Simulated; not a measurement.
# Zr2Ni: relaxation and properties, part 2 of 3

Aim: for Zr2Ni, relax cell and atoms, see whether it has a gap, which orbitals make up the states near it and how charge is shared and compare with the cell as listed.

DFT PBEsol, scalar-relativistic, plane waves, PAW. Earlier steps stand in the parts before.

## 3. The relaxation

input.yaml

```yaml
crystal:
  lattice:
    - [-3.2385, 3.2385, 2.6205]
    - [3.2385, -3.2385, 2.6205]
    - [3.2385, 3.2385, -2.6205]
  atoms:
    - { symbol: Zr, position: [0.1629, 0.6629, 0.8258] }
    - { symbol: Zr, position: [0.6629, 0.8371, 0.5] }
    - { symbol: Zr, position: [0.8371, 0.3371, 0.1742] }
    - { symbol: Zr, position: [0.3371, 0.1629, 0.5] }
    - { symbol: Ni, position: [0.75, 0.75, 0.0] }
    - { symbol: Ni, position: [0.25, 0.25, 0.0] }
basis:
  ecutwfc: 420
kpoints:
  mp_grid: { grid: [10, 10, 10] }
hamiltonian:
  xc: pbesol
scf:
  occupations: { method: gaussian, width: 0.1 }
output:
  forces: true
  stress: true
  eigenvalues: true
  write_density: true
  write_potential: true
  elf: true
  volumetric_format: npy
relax:
  adjacent_minimum: "off"
  f_tol: 0.005
  max_steps: 80
  cell: { stress_tol: 0.05 }
```

Run with:

```bash
$ dft run input.yaml --threads 1 --pin off --max-ram 2560MiB --backend cpu --events-out ev --progress --plain --runs-dir out
```

What it wrote:

```text
Warning: RAYON_NUM_THREADS=1 ignored (pool sized by the plan → 1); use --threads N
Engine: dft, aarch64-unknown-linux-gnu
Pseudopotentials: kind: paw
Pseudopotential: Zr, paw, valence charge 12, recommended cutoff 420 eV (normal), Zr.paw
Pseudopotential: Ni, paw, valence charge 18, recommended cutoff 420 eV (normal), Ni.paw
Functional definition: PBEsol
  exchange = pbesol_x
  correlation = pbesol_c
Crystal: 6 atoms, lattice volume = 109.934 Å³
Basis set: ecut = 420 eV, 2145 PW (Γ), exchange–correlation on 72×72×72 points (8 copies of the dense FFT grid, shifted against one another)
Bands: 51, of which v1, the nominal top of the filled ones, is band 42 counted from 1 (41 counted from 0)
Symmetry: 16 space group operations
Space group: I4/mcm (ITA 140), of the structure as read, at distance tolerance 4.8e-5 Å
k-points: 102 of 1000
Non-local potential: Zr, projectors of the file, l = 0: 3, l = 1: 2, l = 2: 2, l = 3: 2
Non-local potential: Ni, projectors of the file, l = 0: 3, l = 1: 2, l = 2: 3, l = 3: 1
PAW form: soft (Blöchl's): semilocal exchange-correlation on the pseudo side does not see the compensation charge
PAW frozen core: Zr, regenerated for the run's functional, and the local potential with it (the file was generated under x = pbe(κ = 0.804, μ = 0.2195149727645171), c = pbe(β = 0.06672455060314922))
PAW frozen core: Ni, regenerated for the run's functional, and the local potential with it (the file was generated under x = pbe(κ = 0.804, μ = 0.2195149727645171), c = pbe(β = 0.06672455060314922))
PAW one-centre angular grid: Zr, 590 points (default); XC on 64 Gauss nodes
PAW one-centre angular grid: Ni, 590 points (default); XC on 64 Gauss nodes
Initial density: superposition of atomic densities (neutral atoms: chi_scale 0, normalization atom), corrected by the library's trained network
Initial wavefunctions: pseudopotential atomic-orbital guess
Functional: x = pbesol(κ = 0.804, μ = 0.12345679012345678), c = pbesol(β = 0.046)
SCF iter   1: F=—  HF=-28126.575296 eV  |F-HF|=—  |Δ(HF+E_count)|=         —  Δρ=2.01e-2  dr2=3.80e-1  ethr=1.77e-3  ⟨swp⟩=4.6  Hψ=16593  notcnv=0
preconditioner: auto → Kerker (q_TF=auto, 2.609 Å⁻¹)  [metal: Δε(μ)=0.002 eV  Ē_g=13.334 eV  σ=0.100 eV  W_gap=0.01  n_scr=34 (ndim 8)  ℏωp=27.4 eV  f_vac=0.000  D(μ)=6.30/eV (n_scr^D=70)]
SCF iter   2: F=—  HF=-28126.554785 eV  |F-HF|=—  |Δ(HF+E_count)|=   2.05e-2  Δρ=6.68e-3  dr2=5.59e-2  ethr=4.52e-4  ⟨swp⟩=2.0  Hψ=6560  notcnv=0  defer=132
SCF iter   3: F=—  HF=-28126.551559 eV  |F-HF|=—  |Δ(HF+E_count)|=   3.23e-3  Δρ=1.69e-3  dr2=5.77e-3  ethr=6.65e-5  ⟨swp⟩=1.0  Hψ=4979  notcnv=0  defer=132
SCF iter   4: F=—  HF=-28126.550984 eV  |F-HF|=—  |Δ(HF+E_count)|=   5.75e-4  Δρ=2.00e-4  dr2=7.57e-5  ethr=6.87e-6  ⟨swp⟩=2.2  Hψ=6077  notcnv=0  defer=133
SCF iter   5: F=—  HF=-28126.550955 eV  |F-HF|=—  |Δ(HF+E_count)|=   2.95e-5  Δρ=3.54e-5  dr2=2.36e-6  ethr=9.01e-8  ⟨swp⟩=2.0  Hψ=8773  notcnv=0  defer=133
SCF iter   6: F=—  HF=-28126.550954 eV  |F-HF|=—  |Δ(HF+E_count)|=   2.42e-7  Δρ=3.45e-5  dr2=8.35e-7  ethr=2.81e-9  ⟨swp⟩=2.0  Hψ=9305  notcnv=0  defer=133
SCF iter   7: F=-28126.550954 eV  HF=-28126.550954 eV  |F-HF|=2.14e-8  |Δ(HF+E_count)|=   6.88e-8  Δρ=6.85e-6  dr2=3.72e-8  ethr=1.19e-10  ⟨swp⟩=10.3  Hψ=35187  notcnv=0
SCF 1 converged in 7 iterations: F = -28126.550954 eV  dr2 = 3.72e-8
relax step   1: F+E_penalty+E_count = -28126.55095433 eV  Δ(F+E_penalty+E_count) = +0.000e0 eV  max|allowed force component| = 7.086e-2 eV/Å  Δτ_max = 0.0000 Å  P = -4.320 GPa  Ω = 109.934 Å³  (7 SCF iters, dr2 threshold 1.00e-7 eV, accepted)
Crystal: 6 atoms, lattice volume = 101.057 Å³
Basis set: ecut = 420 eV, 1977 PW (Γ), exchange–correlation on 72×72×72 points (8 copies of the dense FFT grid, shifted against one another)
Initial density: handed on by an earlier stage of this run
Initial wavefunctions: those handed on with the density
iter 1 solved again at ethr=1.11e-3 eV; its pass at ethr=3.10e-3 eV (dr2=9.33e-1 eV) is discarded
SCF iter   1: F=—  HF=-28126.557015 eV  |F-HF|=—  |Δ(HF+E_count)|=         —  Δρ=3.21e-2  dr2=9.36e-1  ethr=1.11e-3  ⟨swp⟩=1.0  Hψ=23761  notcnv=0
preconditioner: auto → Kerker (q_TF=auto, 2.646 Å⁻¹)  [metal: Δε(μ)=0.006 eV  Ē_g=13.503 eV  σ=0.100 eV  W_gap=0.03  n_scr=34 (ndim 8)  ℏωp=28.6 eV  f_vac=0.000  D(μ)=5.70/eV (n_scr^D=62)]
SCF iter   2: F=—  HF=-28126.505586 eV  |F-HF|=—  |Δ(HF+E_count)|=   5.14e-2  Δρ=9.72e-3  dr2=1.25e-1  ethr=1.11e-3  ⟨swp⟩=2.0  Hψ=6027  notcnv=0
SCF iter   3: F=—  HF=-28126.495903 eV  |F-HF|=—  |Δ(HF+E_count)|=   9.68e-3  Δρ=2.70e-3  dr2=1.37e-2  ethr=1.48e-4  ⟨swp⟩=1.0  Hψ=5202  notcnv=0
SCF iter   4: F=—  HF=-28126.494977 eV  |F-HF|=—  |Δ(HF+E_count)|=   9.26e-4  Δρ=6.00e-4  dr2=3.36e-4  ethr=1.63e-5  ⟨swp⟩=1.1  Hψ=5218  notcnv=0
SCF iter   5: F=—  HF=-28126.494908 eV  |F-HF|=—  |Δ(HF+E_count)|=   6.92e-5  Δρ=1.95e-4  dr2=3.92e-5  ethr=3.99e-7  ⟨swp⟩=2.0  Hψ=7688  notcnv=0
SCF iter   6: F=-28126.494908 eV  HF=-28126.494908 eV  |F-HF|=2.80e-7  |Δ(HF+E_count)|=   1.91e-8  Δρ=1.98e-5  dr2=3.68e-7  ethr=7.14e-10  ⟨swp⟩=8.9  Hψ=39862  notcnv=0
SCF 2 converged in 6 iterations: F = -28126.494908 eV  dr2 = 3.68e-7
relax step   2: F+E_penalty+E_count = -28126.49490781 eV  Δ(F+E_penalty+E_count) = +5.605e-2 eV  max|allowed force component| = 5.696e-2 eV/Å  Δτ_max = 0.0110 Å  P = +7.008 GPa  Ω = 101.057 Å³  energy of the carried Pulay correction = +1.598e-3 eV  (6 SCF iters, dr2 threshold 6.00e-7 eV, rejected (line search))
Crystal: 6 atoms, lattice volume = 106.549 Å³
Basis set: ecut = 420 eV, 2113 PW (Γ), exchange–correlation on 72×72×72 points (8 copies of the dense FFT grid, shifted against one another)
iter 1 solved again at ethr=5.46e-4 eV; its pass at ethr=3.10e-3 eV (dr2=4.59e-1 eV) is discarded
SCF iter   1: F=—  HF=-28126.637773 eV  |F-HF|=—  |Δ(HF+E_count)|=         —  Δρ=2.13e-2  dr2=4.64e-1  ethr=5.46e-4  ⟨swp⟩=1.0  Hψ=23794  notcnv=0
preconditioner: auto → Kerker (q_TF=auto, 2.622 Å⁻¹)  [metal: Δε(μ)=0.002 eV  Ē_g=13.466 eV  σ=0.100 eV  W_gap=0.01  n_scr=34 (ndim 8)  ℏωp=27.9 eV  f_vac=0.000  D(μ)=5.88/eV (n_scr^D=62)]
SCF iter   2: F=—  HF=-28126.610369 eV  |F-HF|=—  |Δ(HF+E_count)|=   2.74e-2  Δρ=5.49e-3  dr2=5.41e-2  ethr=5.46e-4  ⟨swp⟩=2.0  Hψ=5909  notcnv=0
SCF iter   3: F=—  HF=-28126.605359 eV  |F-HF|=—  |Δ(HF+E_count)|=   5.01e-3  Δρ=1.67e-3  dr2=7.20e-3  ethr=6.44e-5  ⟨swp⟩=1.0  Hψ=5205  notcnv=0
SCF iter   4: F=—  HF=-28126.604743 eV  |F-HF|=—  |Δ(HF+E_count)|=   6.16e-4  Δρ=5.15e-4  dr2=2.33e-4  ethr=8.57e-6  ⟨swp⟩=1.2  Hψ=5245  notcnv=0
SCF iter   5: F=—  HF=-28126.604699 eV  |F-HF|=—  |Δ(HF+E_count)|=   4.46e-5  Δρ=1.66e-4  dr2=3.29e-5  ethr=2.77e-7  ⟨swp⟩=2.0  Hψ=7545  notcnv=0
SCF iter   6: F=—  HF=-28126.604684 eV  |F-HF|=—  |Δ(HF+E_count)|=   1.48e-5  Δρ=1.85e-5  dr2=2.54e-7  ethr=3.91e-8  ⟨swp⟩=1.6  Hψ=5479  notcnv=0
SCF iter   7: F=—  HF=-28126.604685 eV  |F-HF|=—  |Δ(HF+E_count)|=   9.77e-7  Δρ=6.38e-6  dr2=2.26e-8  ethr=3.02e-10  ⟨swp⟩=2.0  Hψ=9514  notcnv=0
SCF iter   8: F=—  HF=-28126.604685 eV  |F-HF|=—  |Δ(HF+E_count)|=   7.53e-9  Δρ=8.34e-7  dr2=8.45e-10  ethr=2.70e-11  ⟨swp⟩=2.0  Hψ=6883  notcnv=0
SCF iter   9: F=-28126.604685 eV  HF=-28126.604685 eV  |F-HF|=2.18e-11  |Δ(HF+E_count)|=  2.84e-10  Δρ=1.81e-7  dr2=2.10e-11  ethr=1.00e-12  ⟨swp⟩=6.2  Hψ=27303  notcnv=0
SCF 3 converged in 9 iterations: F = -28126.604685 eV  dr2 = 2.10e-11
relax step   3: F+E_penalty+E_count = -28126.60468501 eV  Δ(F+E_penalty+E_count) = -5.373e-2 eV  max|allowed force component| = 3.513e-2 eV/Å  Δτ_max = 0.0085 Å  P = -0.429 GPa  Ω = 106.549 Å³  energy of the carried Pulay correction = +5.938e-4 eV  (9 SCF iters, accepted)
[... 11 lines left out ...]
relax step   4: F+E_penalty+E_count = -28126.60625507 eV  Δ(F+E_penalty+E_count) = -1.570e-3 eV  max|allowed force component| = 7.765e-3 eV/Å  Δτ_max = 0.0078 Å  P = -0.025 GPa  Ω = 106.128 Å³  energy of the carried Pulay correction = +6.690e-4 eV  (6 SCF iters, dr2 threshold 6.00e-7 eV, accepted)
[... 10 lines left out ...]
relax step   5: F+E_penalty+E_count = -28126.60628998 eV  Δ(F+E_penalty+E_count) = -3.491e-5 eV  max|allowed force component| = 2.757e-4 eV/Å  Δτ_max = 0.0012 Å  P = -0.002 GPa  Ω = 106.122 Å³  energy of the carried Pulay correction = +6.701e-4 eV  (6 SCF iters, dr2 threshold 3.77e-9 eV, accepted)
Initial wavefunctions: pseudopotential atomic-orbital guess (no wavefunctions were taken with the density)
iter 1 solved again at ethr=5.06e-7 eV; its pass at ethr=3.10e-3 eV (dr2=4.25e-4 eV) is discarded
SCF iter   1: F=—  HF=-28126.605649 eV  |F-HF|=—  |Δ(HF+E_count)|=         —  Δρ=3.84e-5  dr2=2.11e-7  ethr=5.06e-7  ⟨swp⟩=3.0  Hψ=27547  notcnv=0
eigensolver tolerance schedule: the retry pair's looser diagonalisation over-reported the residual by 2014.02 of it (diagonalisation noise at 0.49 of the residual, at the tolerance the schedule requests for it); recorded, not acted on — ethr = c·dr2/N_el stays at c = 1.0e-1
SCF iter   2: F=—  HF=-28126.605641 eV  |F-HF|=—  |Δ(HF+E_count)|=   7.95e-6  Δρ=1.92e-5  dr2=4.77e-8  ethr=2.51e-10  ⟨swp⟩=2.2  Hψ=9556  notcnv=0
SCF iter   3: F=—  HF=-28126.605641 eV  |F-HF|=—  |Δ(HF+E_count)|=   7.00e-8  Δρ=4.58e-6  dr2=1.18e-8  ethr=5.68e-11  ⟨swp⟩=2.9  Hψ=10239  notcnv=0
SCF iter   4: F=—  HF=-28126.605641 eV  |F-HF|=—  |Δ(HF+E_count)|=  4.51e-10  Δρ=5.38e-7  dr2=2.93e-10  ethr=1.41e-11  ⟨swp⟩=1.0  Hψ=5203  notcnv=0
iter 5 did not close the SCF: its close was put off for the readings that it lacked (scf_convergence_deferred on its scf_iter line)
SCF iter   5: F=-28126.605641 eV  HF=-28126.605641 eV  |F-HF|=3.64e-12  |Δ(HF+E_count)|=  1.24e-10  Δρ=1.26e-7  dr2=1.04e-11  ethr=1.00e-12  ⟨swp⟩=2.0  Hψ=5704  notcnv=0
SCF iter   6: F=-28126.605641 eV  HF=-28126.605641 eV  |F-HF|=7.28e-12  |Δ(HF+E_count)|=  7.28e-12  Δρ=3.72e-8  dr2=1.21e-12  ethr=1.00e-12  ⟨swp⟩=4.0  Hψ=22419  notcnv=0
SCF 6 converged in 6 iterations: F = -28126.605641 eV  dr2 = 1.21e-12
relax step   6: F+E_penalty+E_count = -28126.60564103 eV  Δ(F+E_penalty+E_count) = +6.490e-4 eV  max|allowed force component| = 2.365e-4 eV/Å  Δτ_max = 0.0000 Å  P = -0.002 GPa  Ω = 106.122 Å³  stress off target by 2.66e-3 GPa  SCF on the basis re-selected at this cell (its energy is not comparable with the rows above)  (6 SCF iters)
basis re-selected at this cell: Δ(F+E_penalty+E_count) = +6.490e-4 eV, ΔP = -0.000 GPa vs the last step (what re-selecting the basis moved, of the pressure what is left beyond the Pulay correction that the steps carried, after the strain that the cell walked since its last selection, with what the two solves' SCF thresholds leave and, on support functions, any second-order correction that the steps lacked; it is no measure of the basis error at this ecutwfc). This SCF's stress stands 2.66e-3 GPa from its target on what of the cell is left free (relax.cell.stress_tol is 5.00e-2 GPa) and its largest allowed force component is 2.37e-4 eV/Å (relax.f_tol is 5.00e-3 eV/Å): within both
SCF converged after 6 iterations
Free energy (F): -28126.605641 eV
Harris-Foulkes:  -28126.605641 eV  (|F-HF|=7.28e-12)
Internal energy: -28126.575788 eV  (E = F + TS)
E sigma→0 (E₀):  -28126.590715 eV
Entropy (-TS):   -0.029853 eV (-4.975 meV/atom)
Fermi energy:    15.846987 eV
--- Per-component energies (eV) ---
  E_band       = -940.075195
  E_kinetic    = 1907.366175
  E_local      = -11469.159365  (includes V_loc(G=0)·N_el)
  E_nonlocal   = 1596.101876
  E_hartree    = 4690.642951
  E_xc         = -814.613896
  E_vxc        = -985.122069  (∫ρ·V_xc dr)
  E_paw        = -14788.504713  (= ΣΔE_a)
  E_vpaw       = -1370.548890  (= ΣTr[D̂ρ^β])
  E_aug_tail   = 0.001043  (compensation charges beyond the density's cutoff)
  E_ewald      = -9249.467318
  E_core_change = 1.057459  (= ΣΔE_core)
  E_smearing   = -0.029853  (= −TS)
  E_closure    = 0.000000  (closes the sum)
  Σ components = -28126.605641   (vs F -28126.605641, Δ=0.00e0)
--- Forces (eV/Å), atoms counted from 1 ---
  atom   1  Zr     0.00023651     0.00023651     0.00000000
  atom   2  Zr    -0.00023651     0.00023651     0.00000000
  atom   3  Zr    -0.00023651    -0.00023651     0.00000000
  atom   4  Zr     0.00023651    -0.00023651     0.00000000
  atom   5  Ni     0.00000000     0.00000000     0.00000000
  atom   6  Ni     0.00000000     0.00000000     0.00000000
  max |Σ_I F_I| component: 5.20e-18 eV/Å
--- Stress (GPa, compression-positive) ---
       -0.002656       0.000000       0.000000
        0.000000      -0.002656      -0.000000
       -0.000000       0.000000      -0.000793
  P = ⅓ Tr σ = -0.0020 GPa (-0.020 kbar)
--- Band table (eV; the first three rows and the last of 102) ---
  k-point 0: bands = ["-87.2643", "-87.2571", "-47.8643", "-47.7897", "-47.7897", "-47.7832", "-47.7820", "-47.7820", "-32.4423", "-32.3307", "-32.2321", "-32.2321", "-10.8263", "-10.7311", "-10.7148", "-10.7148", "-10.5865", "-10.5865", "-10.3968", "-10.3553", "-10.2967", "-10.0314", "-10.0314", "-9.9736", "9.1726", "12.0048", "12.2613", "12.5644", "12.5644", "13.2643", "13.5441", "13.6071", "13.6232", "14.3062", "14.3062", "14.4252", "14.9075", "14.9075", "14.9964", "15.6655", "15.6655", "15.8872", "15.9620", "16.2364", "16.2364", "16.4746", "17.7113", "17.7201", "17.7646", "18.1789", "18.1789"]
  k-point 1: bands = ["-87.2643", "-87.2571", "-47.8643", "-47.7897", "-47.7897", "-47.7832", "-47.7820", "-47.7820", "-32.4386", "-32.3309", "-32.2356", "-32.2321", "-10.8164", "-10.7491", "-10.7309", "-10.7155", "-10.5843", "-10.5585", "-10.3897", "-10.3337", "-10.3061", "-10.0538", "-10.0314", "-9.9782", "9.2708", "12.0602", "12.1992", "12.6029", "12.6058", "13.2106", "13.5289", "13.5373", "13.5916", "14.3097", "14.3338", "14.3668", "14.8910", "14.9668", "14.9846", "15.5811", "15.6209", "15.8910", "15.8955", "16.2435", "16.2556", "16.4985", "17.7426", "17.7988", "17.8538", "18.1140", "18.1401"]
  k-point 2: bands = ["-87.2643", "-87.2571", "-47.8643", "-47.7897", "-47.7897", "-47.7832", "-47.7820", "-47.7820", "-32.4283", "-32.3312", "-32.2455", "-32.2320", "-10.7875", "-10.7756", "-10.7671", "-10.7173", "-10.5758", "-10.5071", "-10.3771", "-10.3270", "-10.2812", "-10.1146", "-10.0324", "-9.9924", "9.5525", "12.0961", "12.2148", "12.6454", "12.7150", "13.0755", "13.3253", "13.5238", "13.5674", "14.1868", "14.3189", "14.3781", "14.6948", "14.9580", "15.0554", "15.4356", "15.6251", "15.7087", "15.9522", "16.2447", "16.3162", "16.4990", "17.8022", "17.9831", "18.0453", "18.0623", "18.1012"]
  k-point 101: bands = ["-87.2643", "-87.2571", "-47.8644", "-47.7898", "-47.7898", "-47.7832", "-47.7820", "-47.7820", "-32.3276", "-32.3276", "-32.2992", "-32.2823", "-11.0183", "-10.8265", "-10.7060", "-10.5366", "-10.4628", "-10.4628", "-10.3977", "-10.2327", "-10.2199", "-10.2199", "-10.1003", "-10.1003", "11.5983", "12.5333", "12.5333", "12.5802", "12.7367", "13.2531", "13.3798", "13.3798", "13.4253", "13.4389", "13.5793", "13.6097", "14.2721", "14.2721", "15.1549", "15.1690", "15.1690", "15.5893", "15.8010", "16.7444", "17.1785", "17.1831", "17.1831", "17.3815", "18.3112", "18.7592", "18.9373"]
--- Relaxed structure (5 steps of the walk, 4 accepted, 1 SCFs on fresh bases) ---
  F+E_penalty+E_count = -28126.60564103 eV   max|allowed force component| = 2.365e-4 eV/Å   (the final SCF, on the basis selected at the relaxed cell)
  cell:  # Å, volume = 106.1222 Å³
    - [-3.2106419913151862, 3.2106419913151862, 2.5737259491387756]
    - [3.2106419913151862, -3.2106419913151862, 2.5737259491387756]
    - [3.2106419913151862, 3.2106419913151862, -2.5737259491387756]
  atoms:
    - { symbol: Zr, position: [0.16310807204741598, 0.6631080720474161, 0.826216144094832] }
    - { symbol: Zr, position: [0.6631080720474162, 0.8368919279525837, 0.49999999999999994] }
    - { symbol: Zr, position: [0.8368919279525837, 0.336891927952584, 0.17378385590516776] }
    - { symbol: Zr, position: [0.3368919279525839, 0.16310807204741606, 0.49999999999999994] }
    - { symbol: Ni, position: [0.7500000000000001, 0.7500000000000001, 2.1064858766735392e-35] }
    - { symbol: Ni, position: [0.25, 0.25, 2.7083389842945504e-35] }
```

Wall time 3.1 min (1 thread of Arm Neoverse V2, shared host); peak memory 0.68 GiB.

Relaxation path:

```
step  E - E(step 1) (eV/cell)  largest force component (eV/Å)  pressure (GPa)  volume (Å³)
   1                   0.0000                          0.0709           -4.32       109.93
   2                   0.0560                          0.0570            7.01       101.06
   3                  -0.0537                          0.0351           -0.43       106.55
   4                  -0.0553                          0.0078           -0.03       106.13
   5                  -0.0553                          0.0003            0.00       106.12
   6                  -0.0547                          0.0002            0.00       106.12
```

Step 1 is the start. Step 6 repeats the geometry before it on a plane-wave basis chosen anew for that cell, so its energy need not be comparable with the rows above. Step 2 was tried and not accepted.

Lengths and angles in the start's conventional setting:

|  | before | after | change |
| --- | --- | --- | --- |
| a (Å) | 6.477 | 6.421 | -0.9 % |
| b (Å) | 6.477 | 6.421 | -0.9 % |
| c (Å) | 5.241 | 5.147 | -1.8 % |
| volume (Å³/atom) | 18.32 | 17.69 | -3.5 % |
| shortest distance (Å) | 2.620 | 2.574 | -1.8 % |
| space group (0.01 Å) | I4/mcm | I4/mcm | same |

The run keeps the 16 symmetry operations of the start, so it could not have lowered the symmetry.

The maps below are laid out on this run's own conventional cell (a, b, c = 6.421, 6.421, 5.147 Å).

Density in a lattice plane of the grid's cell (edges 6.42 and 6.42 Å, at 0.000 of the third edge), which holds Zr.

Ten even steps from ' ' (0.16 e/Å³) to '@' (4.05 e/Å³):
```
            ..--====::                          
          ..++%%@@@@**::                        
          ::##@@##@@%%--                        
          ::##@@@@@@%%--              ..::....  
          ..--**####==..          ..--**####==..
              ..::....            ::##@@@@@@%%--
                                  ::##@@##@@%%--
                                  ..++%%@@@@**::
                                    ..--====::  
                                                
    ::====--..                                  
  ::**@@@@%%++..                                
  --%%@@##@@##::                                
  --%%@@@@@@##::            ....::..            
  ..==####**--..          ..==####**--..        
    ....::..              --%%@@@@@@##::        
                          --%%@@##@@##::        
                          ::**@@@@%%++..        
                            ::====--..          
                                                
```
Columns run along the first of these edges and rows up along the second, over one cell in 24 and 20 even steps from the bottom left corner. Atoms in the plane (fractional): Zr at (0.66, 0.16), Zr at (0.84, 0.66), Zr at (0.34, 0.84), Zr at (0.16, 0.34).

ELF in the same plane.

Values, 12 rows by 12 columns:
```
0.40 0.38 0.15 0.69 0.77 0.75 0.18 0.34 0.35 0.26 0.30 0.38
0.26 0.30 0.21 0.77 0.08 0.77 0.26 0.35 0.36 0.17 0.21 0.15
0.12 0.26 0.18 0.68 0.76 0.69 0.11 0.26 0.18 0.68 0.77 0.70
0.26 0.35 0.36 0.18 0.21 0.15 0.26 0.30 0.21 0.77 0.08 0.77
0.18 0.34 0.35 0.26 0.30 0.38 0.40 0.38 0.15 0.70 0.77 0.75
0.14 0.18 0.26 0.12 0.26 0.40 0.36 0.40 0.26 0.12 0.26 0.18
0.18 0.75 0.77 0.70 0.15 0.38 0.40 0.38 0.30 0.26 0.35 0.34
0.26 0.77 0.08 0.77 0.21 0.30 0.26 0.15 0.21 0.18 0.36 0.35
0.12 0.70 0.77 0.68 0.18 0.26 0.11 0.69 0.76 0.68 0.18 0.26
0.26 0.15 0.21 0.17 0.36 0.35 0.26 0.77 0.08 0.77 0.21 0.30
0.40 0.38 0.30 0.26 0.35 0.34 0.18 0.75 0.77 0.69 0.15 0.38
0.36 0.40 0.26 0.12 0.26 0.18 0.14 0.18 0.26 0.12 0.26 0.40
```
Columns run along the first of these edges and rows up along the second, over one cell in 12 and 12 even steps from the bottom left corner. Atoms in the plane (fractional): Zr at (0.66, 0.16), Zr at (0.84, 0.66), Zr at (0.34, 0.84), Zr at (0.16, 0.34).

Both are smooth fields of the valence electrons: close to the nuclei they are not physical.

Outside the cores ELF peaks at 0.56 between the atoms, 1.9 Å from Zr.

(Continued in part 3 of 3.)
